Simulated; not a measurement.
# MgB2 (P6/mmm): displacement scan with seeded SCF runs from a Python script

A script is to give a displacement scan with seeded SCF runs; the system is MgB2 (P6/mmm).

Program: the Python package of the program. Level of theory: DFT PBE, plane waves, PAW. These are calculated values, not measurements.

### 1 The system

The structure is hexagonal, space group P6/mmm (No. 191). The conventional cell has a = 3.085 Å, b = 3.085 Å, c = 3.523 Å, α = 90.00°, β = 90.00°, γ = 120.00°. Around Mg (site symmetry 6/mmm) lie 12 B at 2.51 Å. B (site symmetry -6m2) has 3 B at 1.78 Å and 6 Mg at 2.51 Å as nearest neighbours.

No structure file is read: the coordinates are typed or built in the script.

### 2 The code

walk_mgb2.py

```python
'''Move one atom of MgB2 step by step, each SCF seeded by the last.'''

import dft as az
import numpy as np
import pandas as pd

lattice = az.Lattice.of(
    (3.085, 0.0, 0.0),
    (-1.5425, 2.67169, 0.0),
    (0.0, 0.0, 3.523),
)
sites = [
    ('Mg', (0.0, 0.0, 0.0)),
    ('B', (1 / 3, 2 / 3, 0.5)),
    ('B', (2 / 3, 1 / 3, 0.5)),
]
structure = az.Crystal(lattice=lattice)
for symbol, position in sites:
    structure = structure.atom(symbol, position)

start = np.array(structure.resolved().sites[1].position)
previous, rows = None, []
for step in range(5):
    target = start + step * 0.01 * np.eye(3)[2]
    calculation = (
        structure.move(1, to=target).calculation()
        .functional('pbe')
        .accuracy('low')
        .kpoints(spacing=0.49)
        .occupations('fermi_dirac', width=0.05)
        .scf(extra_bands=2)
        .forces()
    )
    session = calculation.session()
    if previous is not None:
        session.seed_next_step(previous)
    previous = session.plan(retain='density').execute()
    data = previous.report
    shift = float(np.linalg.norm((target - start) @ np.array(data['lattice']['cell_ang'])))
    rows.append((step, shift, data['lagrangian_ev'], float(np.linalg.norm(data['forces_ev_ang'][1])), data['n_iterations'], data['n_symmetry_ops']))
rows = [(row[0], row[1], 1000 * (row[2] - rows[0][2]), *row[3:]) for row in rows]
print(pd.DataFrame(rows, columns=['step', 'moved A', 'dE meV', 'force on it eV/A', 'iterations', 'symmetry operations']).round(4).to_string(index=False))
```

### 3 The calls as engine input

The package turns the script's settings into the engine's input (first run):

```yaml
crystal:
  lattice:
    - [3.085, 0.0, 0.0]
    - [-1.5425, 2.67169, 0.0]
    - [0.0, 0.0, 3.523]
  atoms:
    - { symbol: Mg, position: [0.0, 0.0, 0.0] }
    - { symbol: B, position: [0.3333333333333333, 0.6666666666666666, 0.5] }
    - { symbol: B, position: [0.6666666666666666, 0.3333333333333333, 0.5] }
accuracy: low
kpoints:
  mp_grid:
    kspacing: 0.49
hamiltonian:
  xc: pbe
scf:
  n_extra_bands: 2
  occupations:
    method: fermi_dirac
    width: 0.05
output:
  forces: true
```

### 4 Launch

Launch:

```
$ python walk_mgb2.py
```

Log:

```text
DeckWarning: basis.ecutwfc = 420 eV, auto-derived from the records' recommended cutoffs: set by Mg (normal level)
 step  moved A   dE meV  force on it eV/A  iterations  symmetry operations
    0   0.0000   0.0000            0.0000           6                   24
    1   0.0352   6.8647            0.3900           5                    6
    2   0.0705  27.4648            0.7801           5                    6
    3   0.1057  61.8219            1.1711           5                    6
    4   0.1409 109.9805            1.5637           5                    6
```

(Warnings from the package without file and line.)

It took 5.3 s on 1 thread of Intel Xeon Platinum 8259CL at 2.50GHz (Skylake/Cascade Lake), shared host; peak memory 0.4 GiB.

### 5 What changed from run to run

The engine's inputs for some of the other runs:

Run 2, against run 1:

```diff
@@ -8 +8 @@
-    - { symbol: B, position: [0.3333333333333333, 0.6666666666666666, 0.5] }
+    - { symbol: B, position: [0.3333333333333333, 0.6666666666666666, 0.51] }
```

Run 3, against run 1:

```diff
@@ -8 +8 @@
-    - { symbol: B, position: [0.3333333333333333, 0.6666666666666666, 0.5] }
+    - { symbol: B, position: [0.3333333333333333, 0.6666666666666666, 0.52] }
```

Run 4, against run 1:

```diff
@@ -8 +8 @@
-    - { symbol: B, position: [0.3333333333333333, 0.6666666666666666, 0.5] }
+    - { symbol: B, position: [0.3333333333333333, 0.6666666666666666, 0.53] }
```

Lines on the test bed's own set-up are left out of the output.

### 6 The runs side by side

From the records of these 5 runs:

| run | shift of atom 2 from run 1 (Å) | energy from run 1 (meV/atom) | SCF cycles | CPU time (s) |
| --- | --- | --- | --- | --- |
| 1 | 0.000 | 0.00 | 6 | 0.66 |
| 2 | 0.035 | 2.29 | 5 | 0.58 |
| 3 | 0.070 | 9.15 | 5 | 0.87 |
| 4 | 0.106 | 20.61 | 5 | 0.82 |
| 5 | 0.141 | 36.66 | 5 | 0.8 |

Energies are free energies F = E - TS of the smeared occupations. 

### 7 Outcome

```
                                    quantity           value
                               runs compared               5
                             range of energy  36.66 meV/atom
lowest point, shift of atom 2 from run 1 (Å)           0.000
```

What this shows: The lowest point is at the first value of the scan; the highest lies 36.7 meV/atom above it. What to keep in mind:
- For a metal this k-point mesh is coarse: on a finer one energies can move by several to tens of meV an atom and pressures by half a GPa or more, differences at one mesh by less.
- The first step keeps the crystal's symmetry; the moved atom lowers it.
